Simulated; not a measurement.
**Nb2CN (R-3m): band structure**

Does Nb2CN (R-3m) have a gap, and where are its band edges? The task is a band structure, for Nb2CN (R-3m).

Program: an electronic-structure code, driven from Python. Level of theory: DFT r2SCAN, plane waves, PAW. These are calculated values, not measurements.

## 1. Starting point

The structure is trigonal, space group R-3m (No. 166). Conventional cell: a = 3.177 Å, b = 3.177 Å, c = 15.570 Å, α = 90.00°, β = 90.00°, γ = 120.00°. Nb (site symmetry 3m) has 3 C at 2.19 Å and 3 N at 2.31 Å as nearest neighbours. C (site symmetry -3m) is surrounded by 6 Nb at 2.19 Å. N (site symmetry -3m) has 6 Nb at 2.31 Å as nearest neighbours.

The script holds or builds the structure itself.

## 2. Script

bands_nb2cn.py

```python
"""Bands of Nb2CN along a path through the zone."""

import sys
import warnings

import dft as az
from ase import Atoms
import matplotlib.pyplot as plt
import numpy as np


def main() -> None:
    warnings.simplefilter("ignore", az.DeckWarning)

    atoms = Atoms(
        ["Nb", "Nb", "C", "N"],
        scaled_positions=[
            (0.743404, 0.743404, 0.743404),
            (0.256596, 0.256596, 0.256596),
            (0.0, 0.0, 0.0),
            (0.5, 0.5, 0.5),
        ],
        cell=[
            (1.588415, 0.917072, 5.189965),
            (-1.588415, 0.917072, 5.189965),
            (0.0, -1.834144, 5.189965),
        ],
        pbc=True,
    )
    xtal = az.Crystal.from_ase(atoms)

    # vertices of the path, as fractions of the reciprocal vectors
    path = [
        ("H_0", (0.5, -0.18748, 0.18748)),
        ("L", (0.5, 0.0, 0.0)),
        ("G", (0.0, 0.0, 0.0)),
        ("S_0", (0.34374, -0.34374, 0.0)),
    ]
    calc = xtal.calculation()
    calc = calc.basis(550).kpoints(5, center="gamma")
    calc = calc.functional("r2scan").occupations("Gaussian", width=0.15)
    calc = calc.scf(tolerance=1e-09).band_structure([point for _, point in path], intervals=8)
    calc = calc.scf(extra_bands=8)
    calc = calc.band_table()
    calc = calc.density()
    try:
        out = calc.run(threads=1)
    except az.NonConvergedError as error:
        sys.exit(f"no convergence: {error}")
    except az.RefusalError as error:
        sys.exit(f"input refused: {error}")
    r = out.report

    energy = r["free_energy_ev"]
    print("Nb2CN: {:.6f} eV = {:.6f} Ry = {:.6f} Ha".format(energy, energy / 13.605693, energy / 27.211386))
    print("Fermi level {:.4f} eV, {} k-points, {} symmetry operations".format(r["fermi_energy_ev"], r["n_kpoints"], r["n_symmetry_ops"]))

    gap = None if "band_edges_ev" not in r else r["band_edges_ev"][1] - r["band_edges_ev"][0]
    print("gap on the k mesh:", "withheld (metal, or smearing too wide to tell)" if gap is None else f"{gap:.3f} eV")
    print("lowest empty less highest filled band, by band count:", round(r["gap_by_band_count_ev"], 3), "eV")

    field = sum(channel.density_e_per_ang3 for channel in out.density().channels[:2])
    fig, ax = plt.subplots(figsize=(4, 3.4))
    shown = ax.imshow(np.log10(np.clip(field[:, :, 0].T, 1e-3, None)), origin="lower", extent=(0, 1, 0, 1))
    fig.colorbar(shown, label="log10 density (e/A^3)")
    ax.set(xlabel="fraction of grid vector 1", ylabel="fraction of grid vector 2")
    fig.savefig("density_plane.png", dpi=100)
    print(f"plane through the origin: {field[:, :, 0].min():.4f} to {field[:, :, 0].max():.4f} e/A^3")

    bands = out.band_structure()
    fermi = bands.fermi_energy_ev
    print(f"zero of the bands: {fermi:.3f} eV, the Fermi level found on the SCF mesh")
    reciprocal = 2 * np.pi * np.linalg.inv(out.lattice.cell_ang).T
    steps = np.linalg.norm(np.diff(bands.kpoints_frac @ reciprocal, axis=0), axis=1)
    distance = np.concatenate([[0], np.cumsum(steps)])
    fig, ax = plt.subplots(figsize=(5, 4))
    for channel, colour in zip(bands.channels, ("C0", "C3")):
        ax.plot(distance, channel.eigenvalues_ev - fermi, colour, lw=1)
    ax.set_xticks(distance[::8], [label for label, _ in path])
    ax.set(ylim=(-4, 4), ylabel="E - E_F (eV)", xlim=(0, distance[-1]))
    ax.grid(axis="x")
    fig.savefig("bands.png", dpi=100)
    first = bands.channels[0].eigenvalues_ev - fermi
    near = np.argsort(np.abs(first.mean(axis=0)))[:4]
    for band in sorted(near):
        print(f"band {band + 1}: {first[:, band].min():.3f} to {first[:, band].max():.3f} eV")


if __name__ == "__main__":
    main()
```

## 3. Launch

On the command line:

```sh
> python bands_nb2cn.py
```

The log of the run:

```text
Nb2CN: -9767.503150 eV = -717.898247 Ry = -358.949123 Ha
Fermi level 18.7581 eV, 19 k-points, 12 symmetry operations
gap on the k mesh: withheld (metal, or smearing too wide to tell)
lowest empty less highest filled band, by band count: -2.931 eV
plane through the origin: 0.1157 to 2.4444 e/A^3
zero of the bands: 18.758 eV, the Fermi level found on the SCF mesh
band 17: -2.031 to 0.269 eV
band 18: -1.577 to 1.094 eV
band 19: -1.315 to 2.071 eV
band 20: 0.295 to 2.586 eV
```

Run time: 7.7 s. Hardware: 1 thread of Arm Neoverse V1, shared host; peak memory 0.49 GiB.

## 4. Size and end state of the run

The report of the run holds:

| item | value |
| --- | --- |
| SCF cycles in all | 10 |
| k-points solved | 19 |
| plane waves | 1297 |
| bands | 26 |
| valence electrons | 35 |
| free energy (eV) | -9767.50315 |
| Fermi level (eV) | 18.758 |

## 5. The bands that the run computed

The run's results hold a band table, bands.tsv.

From bands.tsv, the levels nearest the Fermi level at the path's corners, in eV from the Fermi level:

```
point  band 14  band 15  band 16  band 17  band 18  band 19  band 20  band 21
   H0    -5.20    -5.14    -4.56    -0.27    -0.10     1.38     2.08     2.70
    L    -4.89    -4.83    -4.63    -2.03     0.30     2.07     2.59     2.87
    Γ    -2.11    -1.98    -1.98    -1.58    -1.58    -1.31     0.29     0.29
   S0    -5.25    -5.08    -4.57    -0.30     0.41     0.96     2.03     2.70
```

## 6. Outcome

```
         quantity                               value
      free energy  -9767.5031 eV (-2441.8758 eV/atom)
bands on the path               cross the Fermi level
```

**Reading.** The path shows bands through the Fermi level: a metal at this level of theory. What to keep in mind:
- The cell holds an odd number of electrons and is run without spin, so a magnetic state may lie lower.
- For a metal this mesh is far too coarse, so the numbers only illustrate the procedure.
- The zero of the levels is a convention of the potentials, so an absolute Fermi energy is no work function.
- Grid values close to the nuclei reflect the PAW or pseudopotential construction, not the all-electron fields.
- This cell is a computed structure, which may not be the phase found in nature.
- Levels are Kohn-Sham eigenvalues on this mesh.
